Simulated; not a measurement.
**Al2Cl2F2H2O2: single points with varied inputs**

How do the results and run time of Al2Cl2F2H2O2 respond when the settings are drawn wide?

Computed with an electronic-structure code, Gaussian basis. Level: the settings change from run to run.

### 1 The relaxed structure

An earlier PBE0-D4 in a triple-zeta def2 set relaxation fixed the geometry.

SMILES `[F][Al@-]1([Cl])[OH+][Al@-]([F])([Cl])[OH+]1`, 10 atoms, charge 0, spin multiplicity 1.

Atoms are counted from 1 here; the program's logs count them from 0.

Bond lengths: F1–Al2 1.643 Å, Al2–Cl3 2.085 Å, Al2–O4 1.825 Å, Al2–O8 1.827 Å, O4–Al5 1.827 Å, O4–H9 0.958 Å, Al5–F6 1.643 Å, Al5–Cl7 2.085 Å, Al5–O8 1.825 Å, O8–H10 0.958 Å. Angles: F1–Al2–Cl3 118.3°, F1–Al2–O4 114.3°, F1–Al2–O8 109.7°, Cl3–Al2–O4 111.5°, Cl3–Al2–O8 115.9°, O4–Al2–O8 81.6°, Al2–O4–Al5 98.4°, Al2–O4–H9 125.9°, Al5–O4–H9 125.7°, O4–Al5–F6 109.7°, O4–Al5–Cl7 115.9°, O4–Al5–O8 81.6°, F6–Al5–Cl7 118.3°, F6–Al5–O8 114.3°, Cl7–Al5–O8 111.5°, Al2–O8–Al5 98.4°, Al2–O8–H10 125.7°, Al5–O8–H10 125.8°.

Coordinates:

```
F    -0.5621   -2.2936    1.1305
Al   -0.8375   -0.6989    0.8491
Cl   -2.4538    0.2088    1.8039
O    -0.7421   -0.2182   -0.9092
Al    0.8374    0.6989   -0.8490
F     0.5614    2.2936   -1.1301
Cl    2.4542   -0.2078   -1.8039
O     0.7422    0.2179    0.9092
H    -1.4865   -0.0135   -1.4761
H     1.4868    0.0127    1.4757
```

### 2 LC-wPBE/6-31G*

Set apart from the defaults: a point charge of 1.00 e beside it.

The input, in.yaml:

```yaml
crystal:
  periodic: [false, false, false]
  atoms:
    - {symbol: F, position_ang: [-0.562094, -2.293558, 1.130477]}
    - {symbol: Al, position_ang: [-0.837544, -0.698859, 0.849116]}
    - {symbol: Cl, position_ang: [-2.453812, 0.208793, 1.803908]}
    - {symbol: O, position_ang: [-0.742080, -0.218249, -0.909240]}
    - {symbol: Al, position_ang: [0.837437, 0.698936, -0.849049]}
    - {symbol: F, position_ang: [0.561412, 2.293586, -1.130115]}
    - {symbol: Cl, position_ang: [2.454205, -0.207784, -1.803877]}
    - {symbol: O, position_ang: [0.742198, 0.217936, 0.909199]}
    - {symbol: H, position_ang: [-1.486510, -0.013503, -1.476099]}
    - {symbol: H, position_ang: [1.486777, 0.012701, 1.475691]}
basis:
  gaussian: {orbitals: "6-31G*", point_charges: [{charge: 1.00, position_ang: [7.000, 0.738, -0.240]}]}
hamiltonian: {xc: {name: LC-wPBE}}
output: {forces: true}
```

Launch:

```sh
> dft run in.yaml --threads 4 --pin off --events-out ev --progress --plain --max-ram 11315MiB
```

The program printed:

```text
Functional definition: LC-wPBE
  name "LC-wPBE"
  cite "Vydrov & Scuseria, J. Chem. Phys. 125, 234109 (2006) doi:10.1063/1.2409292"
  cite "Heyd & Scuseria, J. Chem. Phys. 120, 7274 (2004) doi:10.1063/1.1668634"
  cite "Ernzerhof & Perdew, J. Chem. Phys. 109, 3313 (1998) doi:10.1063/1.476928"
  cite "Perdew, Burke & Ernzerhof, Phys. Rev. Lett. 77, 3865 (1996) doi:10.1103/PhysRevLett.77.3865"
  parent pbe
  parameter omega = 0.4/bohr
  exchange = pbe_x_sr(omega) + exact_x_lr(omega)
  correlation = pbe_c
1476 factors; their error is unknown
476 factors; integrals over basis functions are off by at most 1.1e-5 eV
mean field evaluation 1: about -47786.2878 eV, gradient 6.9e1 eV
mean field evaluation 2: about -47787.3766 eV, gradient 7.0e1 eV
mean field evaluation 4: about -47794.4259 eV, gradient 2.1e0 eV
mean field evaluation 8: about -47794.3879 eV, gradient 2.5e-2 eV
mean field -47794.38795278 eV, -1756.4113610649 hartree, gradient 4.3e-5 eV, S^2 0.000000; 0 other end points of the search recorded, 0 dependent functions left out
the calculation of the forces begins
reference -47794.38795279 eV, -1756.4113610652 hartree; 48, 48 occupied and 92, 92 virtual orbitals, 1476 factors
Total energy: -47794.38795279 eV, -1756.4113610652 hartree
Atom 0 at    -0.562094    -2.293558     1.130477 Å, force     0.130254    -0.211558     0.026237 eV/Å
Atom 1 at    -0.837544    -0.698859     0.849116 Å, force    -0.735487    -0.170440     0.386370 eV/Å
Atom 2 at    -2.453812     0.208793     1.803908 Å, force     0.112211     0.001654    -0.058740 eV/Å
Atom 3 at    -0.742080    -0.218249    -0.909240 Å, force     0.296177    -0.062596    -0.130403 eV/Å
Atom 4 at     0.837437     0.698936    -0.849049 Å, force    -0.511116     0.118606    -0.080717 eV/Å
Atom 5 at     0.561412     2.293586    -1.130115 Å, force     0.179076     0.216048    -0.060509 eV/Å
Atom 6 at     2.454205    -0.207784    -1.803877 Å, force     0.404599    -0.072189    -0.021317 eV/Å
Atom 7 at     0.742198     0.217936     0.909199 Å, force     0.371206     0.224218    -0.016863 eV/Å
Atom 8 at    -1.486510    -0.013503    -1.476099 Å, force    -0.368975     0.058752    -0.263601 eV/Å
Atom 9 at     1.486777     0.012701     1.475691 Å, force     0.145985    -0.091491     0.290919 eV/Å
Dipole moment:    -0.189395    -0.002322     0.021430 e Å
```

Run time: 2.9 s. Hardware: 4 threads of Arm Neoverse V1, shared host; peak memory 0.72 GiB.

Largest force 0.848 eV/Å, dipole 0.92 D.

### 3 r2SCAN50/def2-mTZVP

Options: charge +1, multiplicity 2, restricted open-shell orbitals, atoms shaken by 0.03 Å, D3(BJ) with three-body dispersion, the search for lower states set to light.

The input, in.yaml:

```yaml
crystal:
  periodic: [false, false, false]
  atoms:
    - {symbol: F, position_ang: [-0.577600, -2.255011, 1.157436]}
    - {symbol: Al, position_ang: [-0.802116, -0.680948, 0.785362]}
    - {symbol: Cl, position_ang: [-2.446463, 0.194173, 1.839859]}
    - {symbol: O, position_ang: [-0.710734, -0.245927, -0.916210]}
    - {symbol: Al, position_ang: [0.793601, 0.692218, -0.848547]}
    - {symbol: F, position_ang: [0.575363, 2.321830, -1.138618]}
    - {symbol: Cl, position_ang: [2.473465, -0.236075, -1.836776]}
    - {symbol: O, position_ang: [0.735321, 0.257140, 0.898178]}
    - {symbol: H, position_ang: [-1.503238, 0.002465, -1.494293]}
    - {symbol: H, position_ang: [1.490482, -0.002815, 1.489949]}
basis:
  gaussian: {orbitals: def2-mTZVP}
total_charge: 1
magnetization: {spin_polarized: false, initial_magnetization: 1}
hamiltonian: {xc: {name: r2SCAN50}, dispersion: d3bjatm}
scf: {lower_state_search: light}
```

Same command.

The program printed:

```text
Functional definition: r2SCAN50
  name "r2SCAN50"
  cite "Bursch, Neugebauer, Ehlert & Grimme, J. Chem. Phys. 156, 134105 (2022) doi:10.1063/5.0086040"
  cite "Furness, Kaplan, Ning, Perdew & Sun, J. Phys. Chem. Lett. 11, 8208 (2020) doi:10.1021/acs.jpclett.0c02405"
  cite "Furness, Kaplan, Ning, Perdew & Sun, J. Phys. Chem. Lett. 11, 9248 (2020) doi:10.1021/acs.jpclett.0c03077"
  parent r2scan
  parameter a = 0.5
  parameter k0 = 0.174
  parameter k1 = 0.065
  parameter a1 = 4.9479
  exchange = (1 - a)*r2scan_x(k0 = k0, k1 = k1, a1 = a1) + a*exact_x
  correlation = r2scan_c
1540 factors; integrals over basis functions are off by at most 9.6e-4 eV
mean field evaluation 1: about -47781.6704 eV, gradient 9.6e1 eV
mean field evaluation 2: about -47781.6955 eV, gradient 9.6e1 eV
mean field evaluation 4: about -47793.2166 eV, gradient 3.3e1 eV
mean field evaluation 8: about -47794.0729 eV, gradient 1.9e1 eV
mean field evaluation 16: about -47795.5355 eV, gradient 4.2e-1 eV
mean field evaluation 32: about -47795.6007 eV, gradient 1.6e-4 eV
mean field evaluation 64: about -47795.5427 eV, gradient 2.4e0 eV
mean field evaluation 96: about -47795.5055 eV, gradient 2.5e0 eV
mean field -47795.60074155 eV, -1756.4559302302 hartree, gradient 2.2e-6 eV, S^2 0.750000; 8 other end points of the search recorded, 0 dependent functions left out
reference -47795.60075132 eV, -1756.4559305894 hartree; 48, 47 occupied and 132, 133 virtual orbitals, 1540 factors
Total energy: -47795.72052133 eV, -1756.4603320560 hartree
```

It took 1.9 min on 4 threads of Arm Neoverse V1, shared host; peak memory 0.98 GiB.

### 4 PBEsol/pcseg-2

Set apart from the defaults: coordinates scaled by 1.05, D3(BJ) dispersion.

The input, in.yaml:

```yaml
crystal:
  periodic: [false, false, false]
  atoms:
    - {symbol: F, position_ang: [-0.590198, -2.408236, 1.187001]}
    - {symbol: Al, position_ang: [-0.879421, -0.733802, 0.891572]}
    - {symbol: Cl, position_ang: [-2.576503, 0.219233, 1.894104]}
    - {symbol: O, position_ang: [-0.779184, -0.229161, -0.954702]}
    - {symbol: Al, position_ang: [0.879309, 0.733883, -0.891502]}
    - {symbol: F, position_ang: [0.589483, 2.408266, -1.186621]}
    - {symbol: Cl, position_ang: [2.576915, -0.218173, -1.894071]}
    - {symbol: O, position_ang: [0.779308, 0.228833, 0.954659]}
    - {symbol: H, position_ang: [-1.560836, -0.014178, -1.549904]}
    - {symbol: H, position_ang: [1.561116, 0.013336, 1.549475]}
basis:
  gaussian: {orbitals: pcseg-2}
hamiltonian: {xc: {name: PBEsol}, dispersion: d3bj}
```

Launched as before.

The program printed:

```text
Functional definition: PBEsol
  name "PBEsol"
  cite "Perdew et al., Phys. Rev. Lett. 100, 136406 (2008) doi:10.1103/PhysRevLett.100.136406"
  cite "Perdew, Burke & Ernzerhof, Phys. Rev. Lett. 77, 3865 (1996) doi:10.1103/PhysRevLett.77.3865"
  parent pbesol
  exchange = pbesol_x
  correlation = pbesol_c
1782 factors; their error is unknown
mean field evaluation 1: about -47684.3386 eV, gradient 9.9e1 eV
mean field evaluation 2: about -47624.8006 eV, gradient 2.1e2 eV
mean field evaluation 4: about -47699.1171 eV, gradient 1.2e1 eV
mean field evaluation 8: about -47699.4018 eV, gradient 5.8e-2 eV
mean field evaluation 16: about -47699.3517 eV, gradient 5.4e-5 eV
mean field -47699.35169051 eV, -1752.9188428443 hartree, gradient 5.4e-5 eV, S^2 0.000000; 0 other end points of the search recorded, 0 dependent functions left out
reference -47699.35175671 eV, -1752.9188452771 hartree; 48, 48 occupied and 236, 236 virtual orbitals, 1782 factors
Total energy: -47699.48772971 eV, -1752.9238421928 hartree
```

Run time: 3.1 s. Hardware: 4 threads of Arm Neoverse V1, shared host; peak memory 0.72 GiB.

### 5 wB97X/aug-cc-pVDZ

Set apart from the defaults: a grid of angular degree 47, high accuracy.

The input, in.yaml:

```yaml
crystal:
  periodic: [false, false, false]
  atoms:
    - {symbol: F, position_ang: [-0.562094, -2.293558, 1.130477]}
    - {symbol: Al, position_ang: [-0.837544, -0.698859, 0.849116]}
    - {symbol: Cl, position_ang: [-2.453812, 0.208793, 1.803908]}
    - {symbol: O, position_ang: [-0.742080, -0.218249, -0.909240]}
    - {symbol: Al, position_ang: [0.837437, 0.698936, -0.849049]}
    - {symbol: F, position_ang: [0.561412, 2.293586, -1.130115]}
    - {symbol: Cl, position_ang: [2.454205, -0.207784, -1.803877]}
    - {symbol: O, position_ang: [0.742198, 0.217936, 0.909199]}
    - {symbol: H, position_ang: [-1.486510, -0.013503, -1.476099]}
    - {symbol: H, position_ang: [1.486777, 0.012701, 1.475691]}
basis:
  gaussian: {orbitals: aug-cc-pVDZ, final_grid: {core_spheres: 20, valence_spheres: 16, degree: 47}}
hamiltonian: {xc: {name: wB97X}}
accuracy: high
output: {forces: true}
```

Launched as before.

The program printed:

```text
Functional definition: wB97X
  name "wB97X"
  cite "Chai & Head-Gordon, J. Chem. Phys. 128, 084106 (2008) doi:10.1063/1.2834918"
  cite "Becke, J. Chem. Phys. 107, 8554 (1997) doi:10.1063/1.475007"
  parameter omega = 0.3/bohr
  parameter cx = 0.157706
  parameter cx1 = 0.726479
  parameter cx2 = 1.04760
  parameter cx3 = -5.70635
  parameter cx4 = 13.2794
  parameter css1 = -4.33879
  parameter css2 = 18.2308
  parameter css3 = -31.7430
  parameter css4 = 17.2901
  parameter cos1 = 2.37031
  parameter cos2 = -11.3995
  parameter cos3 = 6.58405
  parameter cos4 = -3.78132
  # The coefficients of nought are those of the uniform gas.
  exchange = spin_sum(e_x_unif_sr(omega)*poly(b97_u_x, 1 - cx, cx1, cx2, cx3, cx4)) + cx*exact_x_sr(omega)
      + exact_x_lr(omega)
  correlation = spin_sum(e_c_pw_same_spin*poly(b97_u_same, 1, css1, css2, css3, css4))
      + integral(e_c_pw_opposite_spin*poly(b97_u_opposite, 1, cos1, cos2, cos3, cos4))
4353 factors; integrals over basis functions are off by at most 3.2e-9 eV
859 factors; integrals over basis functions are off by at most 1.7e-9 eV
mean field evaluation 1: about -47801.7590 eV, gradient 7.9e1 eV
mean field evaluation 2: about -47801.5017 eV, gradient 8.4e1 eV
mean field evaluation 4: about -47812.1215 eV, gradient 2.1e0 eV
mean field evaluation 8: about -47812.2432 eV, gradient 2.4e-1 eV
mean field evaluation 16: about -47812.2434 eV, gradient 3.6e-5 eV
mean field -47812.24339661 eV, -1757.0675365230 hartree, gradient 8.4e-8 eV, S^2 0.000000; 0 other end points of the search recorded, 0 dependent functions left out
the calculation of the forces begins
reference -47812.24338880 eV, -1757.0675362358 hartree; 48, 48 occupied and 170, 170 virtual orbitals, 4353 factors
Total energy: -47812.24338880 eV, -1757.0675362358 hartree
Atom 0 at    -0.562094    -2.293558     1.130477 Å, force     0.151012    -0.843789     0.152031 eV/Å
Atom 1 at    -0.837544    -0.698859     0.849116 Å, force    -0.240723     0.219771     0.114830 eV/Å
Atom 2 at    -2.453812     0.208793     1.803908 Å, force    -0.377513     0.218084     0.214571 eV/Å
Atom 3 at    -0.742080    -0.218249    -0.909240 Å, force    -0.369392    -0.110725    -0.448434 eV/Å
Atom 4 at     0.837437     0.698936    -0.849049 Å, force     0.240926    -0.219698    -0.114856 eV/Å
Atom 5 at     0.561412     2.293586    -1.130115 Å, force    -0.151305     0.843837    -0.151940 eV/Å
Atom 6 at     2.454205    -0.207784    -1.803877 Å, force     0.377524    -0.218117    -0.214731 eV/Å
Atom 7 at     0.742198     0.217936     0.909199 Å, force     0.369640     0.110510     0.448414 eV/Å
Atom 8 at    -1.486510    -0.013503    -1.476099 Å, force    -0.032462     0.008717    -0.029976 eV/Å
Atom 9 at     1.486777     0.012701     1.475691 Å, force     0.032294    -0.008590     0.030092 eV/Å
Dipole moment:     0.000077    -0.000380    -0.000233 e Å
```

Wall time 27 s (4 threads of Arm Neoverse V1, shared host); peak memory 2.2 GiB.

Largest force 0.871 eV/Å, dipole 0.00 D.

### 6 wB97X/STO-3G

This run has high accuracy.

Edit in.yaml of step 5 so:

```diff
@@ -14,5 +14,4 @@
 basis:
-  gaussian: {orbitals: aug-cc-pVDZ, final_grid: {core_spheres: 20, valence_spheres: 16, degree: 47}}
+  gaussian: {orbitals: STO-3G}
 hamiltonian: {xc: {name: wB97X}}
 accuracy: high
-output: {forces: true}
```

The command is unchanged.

The program printed:

```text
Functional definition: wB97X
  name "wB97X"
  cite "Chai & Head-Gordon, J. Chem. Phys. 128, 084106 (2008) doi:10.1063/1.2834918"
  cite "Becke, J. Chem. Phys. 107, 8554 (1997) doi:10.1063/1.475007"
  parameter omega = 0.3/bohr
  parameter cx = 0.157706
  parameter cx1 = 0.726479
  parameter cx2 = 1.04760
  parameter cx3 = -5.70635
  parameter cx4 = 13.2794
  parameter css1 = -4.33879
  parameter css2 = 18.2308
  parameter css3 = -31.7430
  parameter css4 = 17.2901
  parameter cos1 = 2.37031
  parameter cos2 = -11.3995
  parameter cos3 = 6.58405
  parameter cos4 = -3.78132
  # The coefficients of nought are those of the uniform gas.
  exchange = spin_sum(e_x_unif_sr(omega)*poly(b97_u_x, 1 - cx, cx1, cx2, cx3, cx4)) + cx*exact_x_sr(omega)
      + exact_x_lr(omega)
  correlation = spin_sum(e_c_pw_same_spin*poly(b97_u_same, 1, css1, css2, css3, css4))
      + integral(e_c_pw_opposite_spin*poly(b97_u_opposite, 1, cos1, cos2, cos3, cos4))
1291 factors; integrals over basis functions are off by at most 2.5e-8 eV
337 factors; integrals over basis functions are off by at most 8.4e-10 eV
mean field evaluation 1: about -47237.9025 eV, gradient 3.8e1 eV
mean field evaluation 2: about -47242.4964 eV, gradient 2.0e1 eV
mean field evaluation 4: about -47243.6215 eV, gradient 7.6e-1 eV
mean field evaluation 8: about -47243.5829 eV, gradient 4.0e-3 eV
mean field evaluation 16: about -47243.5829 eV, gradient 3.5e-7 eV
mean field -47243.58292596 eV, -1736.1696496783 hartree, gradient 3.4e-8 eV, S^2 0.000000; 0 other end points of the search recorded, 0 dependent functions left out
reference -47243.58292394 eV, -1736.1696496042 hartree; 48, 48 occupied and 10, 10 virtual orbitals, 1291 factors
Total energy: -47243.58292394 eV, -1736.1696496042 hartree
```

It took 7.5 s on 4 threads of Arm Neoverse V1, shared host; peak memory 0.72 GiB.

### 7 PBE/def2-mTZVPP

Options: unrestricted orbitals, density fitting with cc-pVTZ-jkfit, a point charge of -1.00 e beside it, D3(BJ) with three-body dispersion, high accuracy.

Edit in.yaml of step 6 so:

```diff
@@ -14,4 +14,6 @@
 basis:
-  gaussian: {orbitals: STO-3G}
-hamiltonian: {xc: {name: wB97X}}
+  gaussian: {orbitals: def2-mTZVPP, fitting: {mean_field: cc-pVTZ-jkfit}, point_charges: [{charge: -1.00, position_ang: [6.776, 0.052, -0.512]}]}
+magnetization: {spin_polarized: true, initial_magnetization: 0}
+hamiltonian: {xc: {name: PBE}, dispersion: d3bjatm}
 accuracy: high
+output: {forces: true}
```

Launched as before.

The program printed:

```text
Functional definition: PBE
  name "PBE"
  cite "Perdew, Burke & Ernzerhof, Phys. Rev. Lett. 77, 3865 (1996) doi:10.1103/PhysRevLett.77.3865"
  parent pbe
  parameter kappa = 0.804
  parameter beta = 0.06672455060314922
  exchange = pbe_x(kappa = kappa, mu = beta*pi^2/3)
  correlation = pbe_c(beta = beta)
860 factors; integrals over basis functions are off by at most 2.5e-1 eV
mean field evaluation 1: about -47775.7735 eV, gradient 7.1e1 eV
mean field evaluation 2: about -47726.4762 eV, gradient 1.4e2 eV
mean field evaluation 4: about -47790.6415 eV, gradient 7.3e0 eV
mean field evaluation 8: about -47790.8487 eV, gradient 2.1e-1 eV
mean field evaluation 16: about -47790.8489 eV, gradient 1.4e-5 eV
mean field -47790.84890002 eV, -1756.2813032747 hartree, gradient 1.0e-8 eV, S^2 0.000000; 0 other end points of the search recorded, 0 dependent functions left out
the calculation of the forces begins
reference -47790.84890497 eV, -1756.2813034569 hartree; 48, 48 occupied and 156, 156 virtual orbitals, 860 factors
Total energy: -47791.13757104 eV, -1756.2919117391 hartree
Atom 0 at    -0.562094    -2.293558     1.130477 Å, force     0.002799    -0.799203     0.171099 eV/Å
Atom 1 at    -0.837544    -0.698859     0.849116 Å, force     0.260896     0.344955    -0.082124 eV/Å
Atom 2 at    -2.453812     0.208793     1.803908 Å, force    -0.432187     0.196310     0.234615 eV/Å
Atom 3 at    -0.742080    -0.218249    -0.909240 Å, force    -0.162244    -0.313282     0.014129 eV/Å
Atom 4 at     0.837437     0.698936    -0.849049 Å, force     0.979069    -0.400939    -0.326873 eV/Å
Atom 5 at     0.561412     2.293586    -1.130115 Å, force    -0.319782     0.855466    -0.112366 eV/Å
Atom 6 at     2.454205    -0.207784    -1.803877 Å, force    -0.007454    -0.068449    -0.083673 eV/Å
Atom 7 at     0.742198     0.217936     0.909199 Å, force    -0.479275     0.179296     0.174290 eV/Å
Atom 8 at    -1.486510    -0.013503    -1.476099 Å, force    -0.399470     0.138193    -0.319506 eV/Å
Atom 9 at     1.486777     0.012701     1.475691 Å, force     0.596029    -0.131754     0.283249 eV/Å
Dipole moment:     0.278115    -0.013851    -0.032464 e Å
```

Wall time 11 s (4 threads of Arm Neoverse V1, shared host); peak memory 0.72 GiB.

Largest force 1.107 eV/Å, dipole 1.35 D, ⟨S²⟩ 0.000.

### 8 rPW86-PBE/cc-pVTZ

Options: relativity set to scalar.

Edit in.yaml of step 7 so:

```diff
@@ -14,6 +14,4 @@
 basis:
-  gaussian: {orbitals: def2-mTZVPP, fitting: {mean_field: cc-pVTZ-jkfit}, point_charges: [{charge: -1.00, position_ang: [6.776, 0.052, -0.512]}]}
-magnetization: {spin_polarized: true, initial_magnetization: 0}
-hamiltonian: {xc: {name: PBE}, dispersion: d3bjatm}
-accuracy: high
+  gaussian: {orbitals: cc-pVTZ}
+hamiltonian: {xc: {name: rPW86-PBE}, pseudopotentials: {relativity: scalar}}
 output: {forces: true}
```

The command is unchanged.

The program printed:

```text
Functional definition: rPW86-PBE
  name "rPW86-PBE"
  cite "Murray, Lee & Langreth, J. Chem. Theory Comput. 5, 2754 (2009) doi:10.1021/ct900365q"
  cite "Perdew, Burke & Ernzerhof, Phys. Rev. Lett. 77, 3865 (1996) doi:10.1103/PhysRevLett.77.3865"
  parent pbe
  exchange = rpw86_x
  correlation = pbe_c
1838 factors; their error is unknown
mean field evaluation 1: about -47948.4683 eV, gradient 1.1e2 eV
mean field evaluation 2: about -47889.7207 eV, gradient 2.2e2 eV
mean field evaluation 4: about -47965.2415 eV, gradient 1.2e1 eV
mean field evaluation 8: about -47965.5252 eV, gradient 5.2e-2 eV
mean field evaluation 16: about -47965.4664 eV, gradient 7.2e-5 eV
mean field -47965.46640997 eV, -1762.6983784056 hartree, gradient 1.2e-5 eV, S^2 0.000000; 0 other end points of the search recorded, 0 dependent functions left out
the calculation of the forces begins
reference -47965.46655215 eV, -1762.6983836306 hartree; 48, 48 occupied and 236, 236 virtual orbitals, 1838 factors
Total energy: -47965.46655215 eV, -1762.6983836306 hartree
Relativity: scalar
Atom 0 at    -0.562094    -2.293558     1.130477 Å, force     0.155284    -0.964403     0.170826 eV/Å
Atom 1 at    -0.837544    -0.698859     0.849116 Å, force    -0.352256     0.332848     0.166437 eV/Å
Atom 2 at    -2.453812     0.208793     1.803908 Å, force    -0.357737     0.186216     0.220541 eV/Å
Atom 3 at    -0.742080    -0.218249    -0.909240 Å, force    -0.128711    -0.202118    -0.289867 eV/Å
Atom 4 at     0.837437     0.698936    -0.849049 Å, force     0.352545    -0.332804    -0.166527 eV/Å
Atom 5 at     0.561412     2.293586    -1.130115 Å, force    -0.155622     0.964450    -0.170689 eV/Å
Atom 6 at     2.454205    -0.207784    -1.803877 Å, force     0.357720    -0.186269    -0.220703 eV/Å
Atom 7 at     0.742198     0.217936     0.909199 Å, force     0.128903     0.202122     0.290026 eV/Å
Atom 8 at    -1.486510    -0.013503    -1.476099 Å, force    -0.305933     0.073065    -0.243061 eV/Å
Atom 9 at     1.486777     0.012701     1.475691 Å, force     0.305808    -0.073107     0.243016 eV/Å
Dipole moment:     0.000071    -0.000359    -0.000216 e Å
```

Wall time 11 s (4 threads of Arm Neoverse V1, shared host); peak memory 0.72 GiB.

Largest force 0.992 eV/Å, dipole 0.00 D.

[end of part 1 of 2]
